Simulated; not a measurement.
# HfMoN3: a trial structure relaxed

Where does this trial cell of HfMoN3 go when cell and atoms are let free?

Method: DFT PBE, scalar-relativistic, plane waves, PAW.

### 1 The system as given

It takes space group R3m (No. 160, trigonal). Conventional cell: a = 5.466 Å, b = 5.466 Å, c = 6.909 Å, α = 90.00°, β = 90.00°, γ = 120.00°. Around Hf (site symmetry 3m) lie 9 N at 2.55 to 2.78 Å. Mo (site symmetry 3m) has 3 N at 1.58 Å as nearest neighbours. N (site symmetry m) has 1 Mo at 1.58 Å as nearest neighbours.

As a file:

```xyz
5
Lattice="2.7328 1.5778 2.3031 -2.7328 1.5778 2.3031 0.0000 -3.1556 2.3031" Properties=species:S:1:pos:R:3 pbc="T T T"
Hf    0.0000    0.0000    0.0605
Mo    0.0000    0.0000    3.4676
N     1.2062    0.6964    4.2080
N    -1.2062    0.6964    4.2080
N     0.0000   -1.3928    4.2080
```

The cell is invented: species swapped into a database cell of TlIO3 (R3m, No. 160), with Hf on the Tl sites, Mo on the I sites and N on the O sites. The dimensions are guesses.

### 2 A first look at the guess

Contents of input.yaml:

```yaml
crystal:
  lattice:
    - [2.73279196, 1.57777818, 2.30314991]
    - [-2.73279196, 1.57777818, 2.30314991]
    - [0.0, -3.15555635, 2.30314991]
  atoms:
    - { symbol: Hf, position: [0.00875085, 0.00875085, 0.00875085] }
    - { symbol: Mo, position: [0.50186735, 0.50186735, 0.50186735], spin: 1.0 }
    - { symbol: "N", position: [0.90328765, 0.46189708, 0.46189708] }
    - { symbol: "N", position: [0.46189708, 0.90328765, 0.46189708] }
    - { symbol: "N", position: [0.46189708, 0.46189708, 0.90328765] }
basis:
  ecutwfc: 420
kpoints:
  mp_grid: { grid: [6, 6, 6] }
hamiltonian:
  xc: pbe
scf:
  occupations: { method: gaussian, width: 0.1 }
  lower_state_search: "off"
output:
  forces: true
  stress: true
  eigenvalues: true
  populations: true
magnetization:
  spin_polarized: true
```

Started as:

```
$ dft run input.yaml --threads 1 --pin off --max-ram 2560MiB --backend cpu --events-out ev --progress --plain --runs-dir out
```

The program printed (excerpt; [...] marks lines left out):

```text
[...]
SCF converged after 18 iterations
Magnetization: 0.0000 μB (27.5000 up, 27.5000 down)
Absolute magnetization: 0.0000 μB (∫|ρ↑−ρ↓|, with the PAW one-centre terms)
Spin contamination: 0.0000 ħ² per cell (⟨S²⟩ above its minimum at these occupations)
Per-site moments (μB) at R_I (Å): [(2.9697573702411643e-6, 1.0524099562017546), (4.383215011909294e-7, 0.6506786069287172), (-4.415098678267627e-7, 0.6506786069287172), (-4.415098678319968e-7, 0.6506786069287172), (-4.415098680259811e-7, 0.6506786069287173)]
Free energy (F): -21823.621906 eV
[...]
E sigma→0 (E₀):  -21823.614740 eV
Entropy (-TS):   -0.014332 eV (-2.866 meV/atom)
Fermi energy:    17.601139 eV
[...]
  atom   2  Mo     0.00000000    -0.00000001   -20.21554537
  atom   3  N     14.26386424     8.23524586     6.19745144
  atom   4  N    -14.26386424     8.23524586     6.19745144
  atom   5  N      0.00000000   -16.47049171     6.19745146
[...]
--- Stress (GPa, compression-positive) ---
       69.669076      -0.000000       0.000000
        0.000000      69.669076      -0.000000
        0.000000      -0.000000      31.857007
  P = ⅓ Tr σ = 57.0651 GPa (570.651 kbar)
--- Band table (eV; the first three rows and the last of 64) ---
[...]
--- Löwdin populations: 5 sites ---
  site symbol       q [e]    m [muB]
     0     Hf     24.8804     0.0000
     1     Mo     13.0596     0.0000
     2      N      5.6172    -0.0000
     3      N      5.6172    -0.0000
     4      N      5.6172    -0.0000
  spilling = 0.003790 (of n_electrons = 55.000000)
```

Run time: 50 s. Hardware: 1 thread of Intel Xeon at 2.50GHz (Skylake/Cascade Lake), shared host; peak memory 0.45 GiB.

Per atom:

```
atom  Löwdin electrons
 Hf1             24.88
 Mo2             13.06
  N3              5.62
  N4              5.62
  N5              5.62
```

The Löwdin counts miss 0.21 of the 55 electrons, which the atomic orbitals do not span, so they are no charges.

The probe gives pressure 57.1 GPa, largest force 20.22 eV/Å, gap on this mesh none (metal). A cheap, loose relaxation comes first.

### 3 A loose first relaxation

Edit input.yaml of step 2 so:

```diff
@@ -27 +27,6 @@
   spin_polarized: true
+relax:
+  adjacent_minimum: "off"
+  f_tol: 0.04
+  max_steps: 70
+  cell: { stress_tol: 0.4 }
```

Started as:

```
$ dft run input.yaml --threads 1 --pin off --max-ram 2560MiB --backend cpu --events-out ev --progress --plain --runs-dir out
```

The program printed:

```text
Warning: RAYON_NUM_THREADS=1 ignored (pool sized by the plan → 1); use --threads N
Engine: dft, x86_64-unknown-linux-gnu
Pseudopotentials: kind: paw
Pseudopotential: Hf, paw, valence charge 26, recommended cutoff 420 eV (normal), Hf.paw
Pseudopotential: Mo, paw, valence charge 14, recommended cutoff 420 eV (normal), Mo.paw
Pseudopotential: N, paw, valence charge 5, recommended cutoff 420 eV (normal), N.paw
Functional definition: PBE
  parameter kappa = 0.804
  parameter beta = 0.06672455060314922
  exchange = pbe_x(kappa = kappa, mu = beta*pi^2/3)
  correlation = pbe_c(beta = beta)
Crystal: 5 atoms, lattice volume = 59.583 Å³
Basis set: ecut = 420 eV, 1171 PW (Γ), exchange–correlation on 54×54×54 points (8 copies of the dense FFT grid, shifted against one another)
Bands: 34, of which v1, the nominal top of the filled ones, is band 28 counted from 1 (27 counted from 0)
Symmetry: 6 space group operations
Space group: R3m (ITA 160), of the structure as read, at distance tolerance 3.9e-5 Å
Magnetic group: BNS 160.65 (UNI 1295), of the structure as read, at distance tolerance 3.9e-5 Å
k-points: 32 of 216 (time reversal used)
Non-local potential: Hf, projectors of the file, l = 0: 3, l = 1: 2, l = 2: 2, l = 3: 3
Non-local potential: Mo, projectors of the file, l = 0: 3, l = 1: 2, l = 2: 2, l = 3: 1
Non-local potential: N, projectors of the file, l = 0: 2, l = 1: 2, l = 2: 1
PAW form: soft (Blöchl's): semilocal exchange-correlation on the pseudo side does not see the compensation charge
PAW one-centre angular grid: Hf, 590 points (default); XC on 64 Gauss nodes
PAW one-centre angular grid: Mo, 590 points (default); XC on 64 Gauss nodes
PAW one-centre angular grid: N, 110 points (default); XC on 64 Gauss nodes
Initial density: superposition of atomic densities (chi_scale 0.1, normalization cell, long waves kept (reshape's long-wave potential 0.01 eV rms))
Starting moments: Σ|m| = 1 μB on 1 of 5 sites
Initial wavefunctions: pseudopotential atomic-orbital guess
Functional: x = pbe(κ = 0.804, μ = 0.2195149727645171), c = pbe(β = 0.06672455060314922)
SCF iter   1: F=—  HF=-21830.281095 eV  |F-HF|=—  |Δ(HF+E_count)|=         —  Δρ=1.04e-1 (↑1.04e-1 ↓7.67e-2)  dr2=2.34e1  dr2_m=3.97e-1  M=0.063 μB ∫|m|=0.142 μB  β_m=0.30  ethr=3.10e-3  ⟨swp⟩=5.4  Hψ=7607  notcnv=0
preconditioner: auto → Kerker (q_TF=auto, 2.692 Å⁻¹)  [metal: Δε(μ)=0.027 eV  Ē_g=12.820 eV  σ=0.100 eV  W_gap=0.15  n_scr=18 (ndim 8)  ℏωp=30.0 eV  f_vac=0.000  D(μ)=3.71/eV (n_scr^D=32)]
spin=Collinear: Kerker preconditioning applied to the charge; magnetization (m = ρ↑ − ρ↓) channel mixes plain (no charge-response kernel on spin).
SCF iter   2: F=—  HF=-21826.045576 eV  |F-HF|=—  |Δ(HF+E_count)|=    4.24e0  Δρ=6.62e-2 (↑6.62e-2 ↓4.70e-2)  dr2=9.78e0  dr2_m=1.97e-1  M=0.080 μB ∫|m|=0.155 μB  β_m=0.30  ethr=3.10e-3  ⟨swp⟩=2.1  Hψ=4346  notcnv=0  defer=55
SCF iter   3: F=—  HF=-21823.647834 eV  |F-HF|=—  |Δ(HF+E_count)|=    2.40e0  Δρ=2.59e-2 (↑1.81e-2 ↓2.59e-2)  dr2=6.04e-1  dr2_m=8.80e-2  M=0.119 μB ∫|m|=0.188 μB  β_m=0.30  ethr=3.10e-3  ⟨swp⟩=3.1  Hψ=5647  notcnv=0  defer=55
SCF iter   4: F=—  HF=-21823.624014 eV  |F-HF|=—  |Δ(HF+E_count)|=   2.38e-2  Δρ=1.51e-2 (↑1.51e-2 ↓1.26e-2)  dr2=2.73e-1  dr2_m=4.94e-2  M=0.103 μB ∫|m|=0.160 μB  β_m=0.30  ethr=1.10e-3  ⟨swp⟩=2.2  Hψ=4217  notcnv=0  defer=54
SCF iter   5: F=—  HF=-21823.634288 eV  |F-HF|=—  |Δ(HF+E_count)|=   1.03e-2  Δρ=1.29e-2 (↑5.09e-3 ↓1.29e-2)  dr2=1.61e-1  dr2_m=2.55e-2  M=0.087 μB ∫|m|=0.136 μB  β_m=0.30  ethr=4.97e-4  ⟨swp⟩=3.0  Hψ=4585  notcnv=0  defer=56
SCF iter   6: F=—  HF=-21823.627036 eV  |F-HF|=—  |Δ(HF+E_count)|=   7.25e-3  Δρ=8.60e-3 (↑8.60e-3 ↓3.50e-3)  dr2=4.96e-2  dr2_m=1.46e-2  M=0.080 μB ∫|m|=0.121 μB  β_m=0.30  ethr=2.93e-4  ⟨swp⟩=2.5  Hψ=4533  notcnv=0  defer=56
SCF iter   7: F=—  HF=-21823.619177 eV  |F-HF|=—  |Δ(HF+E_count)|=   7.86e-3  Δρ=4.66e-3 (↑4.66e-3 ↓3.43e-3)  dr2=4.64e-3  dr2_m=7.94e-3  M=0.073 μB ∫|m|=0.108 μB  β_m=0.30  ethr=9.02e-5  ⟨swp⟩=2.1  Hψ=3167  notcnv=0  defer=56
Mixer restart at iter 7: flushing history
spin-set hold released at iteration 7 (site moments contracting): the magnetisation degrees of freedom join the quasi-Newton model from the next iteration; the mixer history was flushed
SCF iter   8: F=—  HF=-21823.620205 eV  |F-HF|=—  |Δ(HF+E_count)|=   1.03e-3  Δρ=3.37e-3 (↑3.37e-3 ↓2.62e-3)  dr2=2.40e-3  dr2_m=4.40e-3  M=0.067 μB ∫|m|=0.096 μB  β_m=0.65  ethr=8.44e-6  ⟨swp⟩=1.6  Hψ=2487  notcnv=0  defer=56
SCF iter   9: F=—  HF=-21823.622058 eV  |F-HF|=—  |Δ(HF+E_count)|=   1.85e-3  Δρ=3.95e-4 (↑3.95e-4 ↓3.86e-4)  dr2=2.40e-4  dr2_m=5.46e-5  M=0.046 μB ∫|m|=0.059 μB  β_m=0.62  ethr=4.37e-6  ⟨swp⟩=2.0  Hψ=3878  notcnv=0  defer=56
SCF iter  10: F=—  HF=-21823.622027 eV  |F-HF|=—  |Δ(HF+E_count)|=   3.04e-5  Δρ=2.77e-4 (↑2.45e-4 ↓2.77e-4)  dr2=1.22e-4  dr2_m=2.01e-5  M=0.042 μB ∫|m|=0.052 μB  β_m=0.75  ethr=4.37e-7  ⟨swp⟩=2.0  Hψ=3768  notcnv=0  defer=56
SCF iter  11: F=—  HF=-21823.622053 eV  |F-HF|=—  |Δ(HF+E_count)|=   2.59e-5  Δρ=1.39e-4 (↑1.39e-4 ↓1.25e-4)  dr2=2.34e-5  dr2_m=7.10e-6  M=0.034 μB ∫|m|=0.040 μB  β_m=0.88  ethr=2.21e-7  ⟨swp⟩=2.3  Hψ=3419  notcnv=0  defer=56
SCF iter  12: F=—  HF=-21823.621875 eV  |F-HF|=—  |Δ(HF+E_count)|=   1.78e-4  Δρ=8.34e-5 (↑7.96e-5 ↓8.34e-5)  dr2=1.80e-6  dr2_m=3.31e-6  M=0.025 μB ∫|m|=0.029 μB  β_m=0.94  ethr=4.25e-8  ⟨swp⟩=2.0  Hψ=3709  notcnv=0  defer=56
SCF iter  13: F=—  HF=-21823.621892 eV  |F-HF|=—  |Δ(HF+E_count)|=   1.69e-5  Δρ=6.81e-5 (↑6.81e-5 ↓5.32e-5)  dr2=2.07e-6  dr2_m=1.53e-6  M=0.017 μB ∫|m|=0.019 μB  β_m=0.97  ethr=3.27e-9  ⟨swp⟩=2.7  Hψ=4127  notcnv=0  defer=56
SCF iter  14: F=—  HF=-21823.621900 eV  |F-HF|=—  |Δ(HF+E_count)|=   7.87e-6  Δρ=4.15e-5 (↑3.57e-5 ↓4.15e-5)  dr2=6.23e-7  dr2_m=7.08e-7  M=0.011 μB ∫|m|=0.013 μB  β_m=0.98  ethr=3.27e-9  ⟨swp⟩=2.3  Hψ=3937  notcnv=0  defer=56
SCF iter  15: F=—  HF=-21823.621905 eV  |F-HF|=—  |Δ(HF+E_count)|=   4.60e-6  Δρ=2.07e-5 (↑2.07e-5 ↓2.02e-5)  dr2=1.56e-7  dr2_m=1.91e-7  M=0.006 μB ∫|m|=0.007 μB  β_m=0.99  ethr=1.13e-9  ⟨swp⟩=2.8  Hψ=4166  notcnv=0  defer=56
iter 16 did not close the SCF: its close was put off for a magnetic moment that had not settled (scf_convergence_deferred on its scf_iter line)
SCF iter  16: F=-21823.621906 eV  HF=-21823.621906 eV  |F-HF|=3.01e-8  |Δ(HF+E_count)|=   1.67e-6  Δρ=6.48e-6 (↑6.21e-6 ↓6.48e-6)  dr2=3.57e-8  dr2_m=1.52e-8  M=0.002 μB ∫|m|=0.002 μB  β_m=1.00  ethr=1.82e-10  ⟨swp⟩=10.5  Hψ=10740  notcnv=0
iter 17 did not close the SCF: its close was put off for a magnetic moment that had not settled (scf_convergence_deferred on its scf_iter line)
SCF iter  17: F=-21823.621906 eV  HF=-21823.621906 eV  |F-HF|=3.11e-9  |Δ(HF+E_count)|=   1.11e-7  Δρ=1.34e-6 (↑1.34e-6 ↓1.06e-6)  dr2=1.92e-9  dr2_m=3.87e-10  M=0.000 μB ∫|m|=0.000 μB  β_m=1.00  ethr=6.49e-11  ⟨swp⟩=2.3  Hψ=8044  notcnv=0
SCF iter  18: F=-21823.621906 eV  HF=-21823.621906 eV  |F-HF|=5.46e-11  |Δ(HF+E_count)|=  2.62e-10  Δρ=2.16e-7 (↑1.88e-7 ↓2.16e-7)  dr2=1.14e-10  dr2_m=4.36e-12  M=0.000 μB ∫|m|=0.000 μB  ethr=3.49e-12  ⟨swp⟩=1.4  Hψ=6464  notcnv=0
WARN: the starting moments were not kept: the SCF closed with an absolute magnetisation of 8.9e-6 μB, where they sum to 1 μB in size (1 site). That is at most 0.1 of that sum. Measured as dr2_m measures the in/out step, that magnetisation stands 7.2e-12 eV from none, at or under the dr2_threshold of 1.0e-7 eV: it is no larger than a step whose dr2_m would equal this threshold. The system may hold no moment; this SCF shows only that its start led to no more than that. To try another start: raise the starting moments (crystal.atoms[].spin, magnetization.per_species, magnetization.initial_magnetization, or on a non-collinear deck that types none of these the spinor_matrix: blocks that start its atoms; where the total moment is fixed, keep their sum and leave initial_magnetization as it is; typed ones take the place of any that the run laid by itself, positive ones on a crystal's lanthanoids without a Hubbard term where scf.initial_density.shell_occupations: [] is typed) or, if the notice of its spin-set hold's release reads "site moments contracting" or "site moments show no strong build", lengthen the hold (scf.mixing.spin_hold: { on: { confirm: 4 } }). Each may lead to a state that holds a moment. A second SCF, from the converged charge density, with the starting moments and any scf.initial_density.shell_occupations laid on it anew, would have followed, and was not run: the deck does not ask for one (magnetization.retry_lost_moments is false, the default). To let it run, set magnetization.retry_lost_moments: true and run the deck again, where that key's refused combinations let it; where memory then withholds it, that run's warning says so.
SCF 1 converged in 18 iterations: F = -21823.621906 eV  dr2 = 1.14e-10
relax step   1: F+E_penalty+E_count = -21823.62190649 eV  Δ(F+E_penalty+E_count) = +0.000e0 eV  max|allowed force component| = 2.022e1 eV/Å  Δτ_max = 0.0000 Å  P = +57.065 GPa  Ω = 59.583 Å³  (18 SCF iters, dr2 threshold 1.00e-7 eV, accepted)
[... from here on, the SCF cycles and remarks between the steps are left out ...]
relax step   2: F+E_penalty+E_count = -21829.59673548 eV  Δ(F+E_penalty+E_count) = -5.975e0 eV  max|allowed force component| = 5.869e0 eV/Å  Δτ_max = 0.1904 Å  P = +19.242 GPa  Ω = 58.610 Å³  energy of the carried Pulay correction = +2.844e-3 eV  (11 SCF iters, dr2 threshold 5.00e-7 eV, accepted)
relax step   3: F+E_penalty+E_count = -21830.74218729 eV  Δ(F+E_penalty+E_count) = -1.145e0 eV  max|allowed force component| = 2.623e0 eV/Å  Δτ_max = 0.1959 Å  P = +17.212 GPa  Ω = 59.391 Å³  energy of the carried Pulay correction = +5.575e-4 eV  (10 SCF iters, dr2 threshold 5.00e-7 eV, accepted)
relax step   4: F+E_penalty+E_count = -21831.12214199 eV  Δ(F+E_penalty+E_count) = -3.800e-1 eV  max|allowed force component| = 7.542e-1 eV/Å  Δτ_max = 0.1405 Å  P = +2.376 GPa  Ω = 64.926 Å³  energy of the carried Pulay correction = -1.482e-2 eV  (13 SCF iters, dr2 threshold 5.00e-7 eV, accepted)
relax step   5: F+E_penalty+E_count = -21831.15242377 eV  Δ(F+E_penalty+E_count) = -3.028e-2 eV  max|allowed force component| = 5.792e-1 eV/Å  Δτ_max = 0.0322 Å  P = -0.536 GPa  Ω = 66.045 Å³  energy of the carried Pulay correction = -1.776e-2 eV  (12 SCF iters, dr2 threshold 5.00e-7 eV, accepted)
relax step   6: F+E_penalty+E_count = -21831.16516923 eV  Δ(F+E_penalty+E_count) = -1.275e-2 eV  max|allowed force component| = 4.931e-1 eV/Å  Δτ_max = 0.0132 Å  P = -1.487 GPa  Ω = 65.897 Å³  energy of the carried Pulay correction = -1.738e-2 eV  (10 SCF iters, dr2 threshold 5.00e-7 eV, accepted)
relax step   7: F+E_penalty+E_count = -21831.19893303 eV  Δ(F+E_penalty+E_count) = -3.376e-2 eV  max|allowed force component| = 1.449e-1 eV/Å  Δτ_max = 0.0601 Å  P = -0.106 GPa  Ω = 64.637 Å³  energy of the carried Pulay correction = -1.405e-2 eV  (11 SCF iters, dr2 threshold 5.00e-7 eV, accepted)
relax step   8: F+E_penalty+E_count = -21831.20398521 eV  Δ(F+E_penalty+E_count) = -5.052e-3 eV  max|allowed force component| = 1.359e-1 eV/Å  Δτ_max = 0.0358 Å  P = +0.290 GPa  Ω = 63.744 Å³  energy of the carried Pulay correction = -1.165e-2 eV  (9 SCF iters, dr2 threshold 5.00e-7 eV, accepted)
relax step   9: F+E_penalty+E_count = -21831.20566084 eV  Δ(F+E_penalty+E_count) = -1.676e-3 eV  max|allowed force component| = 2.020e-2 eV/Å  Δτ_max = 0.0106 Å  P = -0.037 GPa  Ω = 64.178 Å³  energy of the carried Pulay correction = -1.282e-2 eV  (9 SCF iters, dr2 threshold 5.00e-7 eV, accepted)
relax step  10: F+E_penalty+E_count = -21831.23233499 eV  Δ(F+E_penalty+E_count) = -2.667e-2 eV  max|allowed force component| = 2.364e-2 eV/Å  Δτ_max = 0.0000 Å  P = +0.536 GPa  Ω = 64.178 Å³  stress off target by 1.22e0 GPa  SCF on the basis re-selected at this cell (its energy is not comparable with the rows above)  (6 SCF iters)
relax step  11: F+E_penalty+E_count = -21831.23252385 eV  Δ(F+E_penalty+E_count) = -1.889e-4 eV  max|allowed force component| = 3.656e-2 eV/Å  Δτ_max = 0.0104 Å  P = -0.209 GPa  Ω = 64.407 Å³  energy of the carried Pulay correction = -6.745e-4 eV  (8 SCF iters, dr2 threshold 5.00e-7 eV, accepted)
relax step  12: F+E_penalty+E_count = -21831.23332337 eV  Δ(F+E_penalty+E_count) = -7.995e-4 eV  max|allowed force component| = 3.634e-2 eV/Å  Δτ_max = 0.0000 Å  P = -0.205 GPa  Ω = 64.407 Å³  stress off target by 3.24e-1 GPa  SCF on the basis re-selected at this cell (its energy is not comparable with the rows above)  (4 SCF iters)
basis re-selected at this cell: Δ(F+E_penalty+E_count) = -7.995e-4 eV, ΔP = +0.004 GPa vs the last step (what re-selecting the basis moved, of the pressure what is left beyond the Pulay correction that the steps carried, after the strain that the cell walked since its last selection, with what the two solves' SCF thresholds leave and, on support functions, any second-order correction that the steps lacked; it is no measure of the basis error at this ecutwfc). This SCF's stress stands 3.24e-1 GPa from its target on what of the cell is left free (relax.cell.stress_tol is 4.00e-1 GPa) and its largest allowed force component is 3.63e-2 eV/Å (relax.f_tol is 4.00e-2 eV/Å): within both
SCF converged after 4 iterations
Magnetization: -0.0000 μB (27.5000 up, 27.5000 down)
Absolute magnetization: 0.0000 μB (∫|ρ↑−ρ↓|, with the PAW one-centre terms)
Spin contamination: 0.0000 ħ² per cell (⟨S²⟩ above its minimum at these occupations)
Per-site moments (μB) at R_I (Å): [(-6.329049673069577e-9, 0.8676225716567972), (-4.080255995921962e-8, 0.8033176110021034), (1.7643576774188292e-8, 0.8033176110021034), (1.764357687534545e-8, 0.8033176110021035), (1.764357675646032e-8, 0.8033176110021039)]
Free energy (F): -21831.233323 eV
Harris-Foulkes:  -21831.233323 eV  (|F-HF|=2.56e-9)
Internal energy: -21831.223217 eV  (E = F + TS)
E sigma→0 (E₀):  -21831.228270 eV
Entropy (-TS):   -0.010106 eV (-2.021 meV/atom)
Fermi energy:    15.092986 eV
--- Per-component energies (eV) ---
  E_band       = -176.303380
  E_kinetic    = 1250.047496
  E_local      = -7706.398861  (includes V_loc(G=0)·N_el)
  E_nonlocal   = -966.702318
  E_hartree    = 3370.478465
  E_xc         = -662.137459
  E_vxc        = -722.189640  (∫ρ·V_xc dr)
  E_paw        = -10507.165999  (= ΣΔE_a)
  E_vpaw       = 1227.980681  (= ΣTr[D̂ρ^β])
  E_aug_tail   = 0.000322  (compensation charges beyond the density's cutoff)
  E_ewald      = -6609.344864
  E_smearing   = -0.010106  (= −TS)
  E_closure    = -0.000000  (closes the sum)
  Σ components = -21831.233323   (vs F -21831.233323, Δ=0.00e0)
--- Forces (eV/Å), atoms counted from 1 ---
  atom   1  Hf    -0.00000000    -0.00000000    -0.01971728
  atom   2  Mo     0.00000000     0.00000000     0.03633264
  atom   3  N     -0.00979715    -0.00565639    -0.00555596
  atom   4  N      0.00979715    -0.00565639    -0.00555596
  atom   5  N     -0.00000000     0.01131277    -0.00555596
  max |Σ_I F_I| component: 5.25e-5 eV/Å
--- Stress (GPa, compression-positive) ---
       -0.145065       0.000000      -0.000000
        0.000000      -0.145065      -0.000000
       -0.000000      -0.000000      -0.323718
  P = ⅓ Tr σ = -0.2046 GPa (-2.046 kbar)
--- Band table (eV; the first three rows and the last of 64) ---
  k-point 0 ↑: bands = ["-48.1099", "-47.1094", "-21.2654", "-21.2550", "-21.2550", "-16.8049", "-16.7860", "-16.7860", "-0.8290", "0.5515", "0.5515", "1.9234", "1.9289", "1.9608", "1.9608", "1.9625", "2.0546", "2.0546", "10.2242", "10.2242", "10.4763", "11.1494", "11.1494", "12.2394", "13.3453", "13.3453", "13.7369", "14.6625", "14.6625", "15.1229", "16.8597", "17.5859", "17.5859", "18.2954"]
[... 3 lines left out ...]
--- Relaxed structure (10 steps of the walk, 10 accepted, 2 SCFs on fresh bases) ---
  F+E_penalty+E_count = -21831.23332337 eV   max|allowed force component| = 3.634e-2 eV/Å   (the final SCF, on the basis selected at the relaxed cell)
  cell:  # Å, volume = 64.4070 Å³
    - [2.727954980343953, 1.5749855440467462, 2.4984358961401596]
    - [-2.727954980343953, 1.5749855440467462, 2.4984358961401596]
    - [-2.764136263982337e-33, -3.1499710826695386, 2.498435899559358]
  atoms:
    - { symbol: Hf, position: [0.07600194235315932, 0.07600194235315932, 0.07600194235315932] }
    - { symbol: Mo, position: [0.45694560759425285, 0.45694560759425285, 0.4569456075942528] }
    - { symbol: N, position: [0.9439747248761788, 0.4303888675882044, 0.43038886758820427] }
    - { symbol: N, position: [0.4303888675882044, 0.943974724876179, 0.43038886758820427] }
    - { symbol: N, position: [0.4303888675882045, 0.4303888675882045, 0.9439747248761791] }
--- Löwdin populations: 5 sites ---
  site symbol       q [e]    m [muB]
     0     Hf     24.7953    -0.0000
     1     Mo     12.9819    -0.0000
     2      N      5.6837     0.0000
     3      N      5.6837     0.0000
     4      N      5.6837     0.0000
  spilling = 0.003122 (of n_electrons = 55.000000)
```

Run time: 6.7 min. Hardware: 1 thread of Intel Xeon at 2.50GHz (Skylake/Cascade Lake), shared host; peak memory 0.48 GiB.

Step by step:

| step | energy from step 1 (eV/cell) | largest force component (eV/Å) | pressure (GPa) | volume (Å³) |
| --- | --- | --- | --- | --- |
| 1 | 0.0000 | 20.2155 | 57.07 | 59.58 |
| 2 | -5.9748 | 5.8688 | 19.24 | 58.61 |
| 3 | -7.1203 | 2.6228 | 17.21 | 59.39 |
| 4 | -7.5002 | 0.7542 | 2.38 | 64.93 |
| 5 | -7.5305 | 0.5792 | -0.54 | 66.05 |
| 6 | -7.5433 | 0.4931 | -1.49 | 65.90 |
| 7 | -7.5770 | 0.1449 | -0.11 | 64.64 |
| 8 | -7.5821 | 0.1359 | 0.29 | 63.74 |
| 9 | -7.5838 | 0.0202 | -0.04 | 64.18 |
| 10 | -7.6104 | 0.0236 | 0.54 | 64.18 |
| 11 | -7.6106 | 0.0366 | -0.21 | 64.41 |
| 12 | -7.6114 | 0.0363 | -0.20 | 64.41 |

Step 1 is the start. Steps 10, 12 each repeat the geometry before them on a plane-wave basis chosen anew, so the energy can jump there without any move.

Lengths and angles in the start's conventional setting:

|  | before | after | change |
| --- | --- | --- | --- |
| a (Å) | 5.466 | 5.456 | -0.2 % |
| b (Å) | 5.466 | 5.456 | -0.2 % |
| c (Å) | 6.909 | 7.495 | +8.5 % |
| volume (Å³/atom) | 11.92 | 12.88 | +8.1 % |
| shortest distance (Å) | 1.577 | 1.947 | +23.5 % |
| space group (0.01 Å) | R3m | R3m | same |

The run keeps the 6 symmetry operations of the start, so it could not have lowered the symmetry.

By site:

```
atom  Löwdin electrons
 Hf1             24.80
 Mo2             12.98
  N3              5.68
  N4              5.68
  N5              5.68
```

The Löwdin counts miss 0.17 of the 55 electrons, which the atomic orbitals do not span, so they are no charges.

[end of part 1 of 3]
